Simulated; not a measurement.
**AlAg under changes of volume**

One of the cells (16.418 Å³/atom); the others are scaled copies at fixed shape and fractional positions:

```
Ag Al
1.0
     2.92639    0.00000    0.00000
    -1.46319    2.53433    0.00000
     0.00000    0.00000    4.42760
Ag Al
1 1
Direct
  0.66667 0.33333 0.00000
  0.00000 0.00000 0.50000
```

The cell comes from a database or a generator and needn't be the stable form of this composition.

```yaml
Program: an electronic-structure code
Functional: B3LYP
Potentials_or_basis: built-in PAW
Cutoff: "420 eV (not typed: the program's choice for these potentials)"
k_mesh: 5 × 5 × 3
Occupations: fermi-dirac, width 0.05 eV
Spin: no spin polarisation
```

```csv
volume (Å³/atom),energy over the lowest point (meV/atom),pressure (GPa)
15.433,93.59,15.2
15.762,65.44,12.3
16.090,43.10,9.6
16.418,25.92,7.2
16.747,13.35,5.1
17.075,?,?
17.404,0.00,1.5
```

Problem. What does the run at 17.075 Å³/atom give?

Solution. Energy over the lowest point 4.85 meV/atom; pressure 3.2 GPa.

Worked out: A Birch-Murnaghan fit of order 3 (a polynomial in V^(-2/3)) to the other rows has its minimum at 17.74 Å³/atom, just outside them, with B0 = V·E''(V) = 76 GPa and B' = 5.2 at fixed shape and positions, which overstates the stiffness. It gives 4.85 meV/atom at 17.075 Å³/atom, against the run's 4.85, and -dE/dV = 3.2 GPa, against 3.2.

Energies are extrapolated to zero smearing.

Caveats: all runs use coarse meshes; the PAW data sets come from PBE, with cores solved anew for the run's functional, which leaves a small shift of forces and pressure; the thresholds are loose for stress.

Time and hardware: 7 timed runs behind this (B3LYP single point; inputs of 2 atoms) took 8.4 to 9.6 s of wall time each (median 8.5 s), on 2 threads of Intel Xeon at 2.7 GHz. Launch command: `dft run input.yaml --threads 2 --pin off --max-ram 5632MiB --backend cpu --events-out ev --progress --plain --runs-dir out`. The hosts were shared with other jobs. The program was a development build.
